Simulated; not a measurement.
**Molecular dynamics of MgAu2F12**

The input (input.yaml):

```yaml
accuracy: low
crystal:
  lattice:
    - [5.963199, 0.0, 0.0]
    - [0.0, 5.963199, 0.0]
    - [0.0, 0.0, 7.036188]
  atoms:
    - { symbol: Mg, position: [0.0, 0.0, 0.0] }
    - { symbol: Au, position: [0.0, 0.5, 0.216286] }
    - { symbol: Au, position: [0.5, 0.0, 0.783714] }
    - { symbol: F, position: [0.241769, 0.204321, 0.800643] }
    - { symbol: F, position: [0.758231, 0.795679, 0.800643] }
    - { symbol: F, position: [0.204321, 0.758231, 0.199357] }
    - { symbol: F, position: [0.795679, 0.241769, 0.199357] }
    - { symbol: F, position: [0.0, 0.5, 0.491132] }
    - { symbol: F, position: [0.5, 0.0, 0.508868] }
    - { symbol: F, position: [0.0, 0.5, 0.939683] }
    - { symbol: F, position: [0.5, 0.0, 0.060317] }
    - { symbol: F, position: [0.204321, 0.241769, 0.199357] }
    - { symbol: F, position: [0.795679, 0.758231, 0.199357] }
    - { symbol: F, position: [0.241769, 0.795679, 0.800643] }
    - { symbol: F, position: [0.758231, 0.204321, 0.800643] }
basis:
  ecutwfc: 420.0
kpoints:
  mp_grid: { grid: [2, 2, 2] }
hamiltonian:
  xc: pbe
scf:
  occupations: { method: fermi_dirac, width: 0.05 }
  lower_state_search: "off"
md:
  timestep: 3.0
  n_steps: 150
  ensemble: nvt_langevin
  temperature: 500.0
  initial_velocities: maxwell_boltzmann
  seed: 350077
  friction: 0.05
```

Run as:

```bash
$ dft run input.yaml --threads 1 --pin off --max-ram 3072MiB --backend cpu --events-out ev --progress --plain --runs-dir out
```

It starts from an unrelaxed structure (largest force component 0.45 eV/Å).

Output, in part (step lines):

```
md step     0: t =     0.00 fs  T =   466.7 K  F+E_penalty+E_count = -37909.28820974 eV  E_kin = 0.904820 eV  (11 SCF iters)
md step     1: t =     3.00 fs  T =   530.8 K  F+E_penalty+E_count = -37909.24958641 eV  E_kin = 1.029191 eV  (10 SCF iters)
md step     2: t =     6.00 fs  T =   425.7 K  F+E_penalty+E_count = -37909.18843119 eV  E_kin = 0.825372 eV  (10 SCF iters)
md step     3: t =     9.00 fs  T =   507.0 K  F+E_penalty+E_count = -37909.11442371 eV  E_kin = 0.983101 eV  (10 SCF iters)
md step     4: t =    12.00 fs  T =   433.0 K  F+E_penalty+E_count = -37909.03107106 eV  E_kin = 0.839539 eV  (10 SCF iters)
md step     5: t =    15.00 fs  T =   358.3 K  F+E_penalty+E_count = -37908.96959896 eV  E_kin = 0.694680 eV  (10 SCF iters)
md step     6: t =    18.00 fs  T =   276.8 K  F+E_penalty+E_count = -37908.95666221 eV  E_kin = 0.536781 eV  (10 SCF iters)
md step     7: t =    21.00 fs  T =   337.5 K  F+E_penalty+E_count = -37908.97836550 eV  E_kin = 0.654421 eV  (10 SCF iters)
[... lines left out ...]
md step   149: t =   447.00 fs  T =   415.0 K  F+E_penalty+E_count = -37909.16856046 eV  E_kin = 0.804708 eV  (10 SCF iters)
md step   150: t =   450.00 fs  T =   408.2 K  F+E_penalty+E_count = -37909.18827682 eV  E_kin = 0.791511 eV  (10 SCF iters)
```

The steps, from the saved trajectory:

| time (fs) | T (K) | potential energy less start (eV) |
| --- | --- | --- |
| 0.0 | 467 | 0.000 |
| 15.0 | 358 | 0.319 |
| 30.0 | 395 | 0.483 |
| 45.0 | 343 | 0.484 |
| 60.0 | 257 | 0.416 |
| 75.0 | 561 | 0.571 |
| 90.0 | 439 | 0.464 |
| 105.0 | 397 | 0.488 |
| 120.0 | 490 | 0.488 |
| 135.0 | 539 | 0.432 |
| 150.0 | 660 | 0.578 |
| 165.0 | 543 | 0.770 |
| 180.0 | 701 | 0.837 |
| 195.0 | 527 | 0.921 |
| 210.0 | 498 | 1.075 |
| 225.0 | 501 | 0.618 |
| 240.0 | 702 | 0.452 |
| 255.0 | 421 | 0.789 |
| 270.0 | 499 | 0.324 |
| 285.0 | 522 | 0.438 |
| 300.0 | 397 | 0.652 |
| 315.0 | 362 | 0.330 |
| 330.0 | 448 | 0.195 |
| 345.0 | 425 | 0.285 |
| 360.0 | 414 | 0.167 |
| 375.0 | 538 | 0.490 |
| 390.0 | 501 | 0.260 |
| 405.0 | 462 | 0.172 |
| 420.0 | 488 | -0.002 |
| 435.0 | 541 | 0.134 |
| 450.0 | 408 | 0.100 |

The run went to its last step. A run of 0.45 ps of so small a system gives no equilibrium averages. Limits of this set-up: coarse k mesh, low accuracy level.

Mean squared displacements from the first frame to the last, about the centre of mass: Mg 0.05 Å², Au 0.01 Å², F 0.20 Å².

Last frame:

```xyz
15
Lattice="5.9632 0.0000 0.0000 0.0000 5.9632 0.0000 0.0000 0.0000 7.0362" Properties=species:S:1:pos:R:3
Mg 0.146 0.100 -0.176
Au 0.017 3.001 1.615
Au 3.093 0.114 5.509
F 1.370 1.133 5.605
F 4.627 4.963 5.712
F 0.793 4.804 1.502
F 5.400 1.093 1.421
F 0.052 2.881 3.539
F 3.195 -0.196 3.602
F 0.053 3.071 6.661
F 3.076 0.302 0.429
F 1.669 2.069 1.375
F 4.278 3.923 1.579
F 1.612 4.801 5.793
F 4.525 1.573 5.544
```

The run took 21 min on 1 thread of Arm Neoverse V1, with other jobs on the host, peak memory 0.64 GiB.
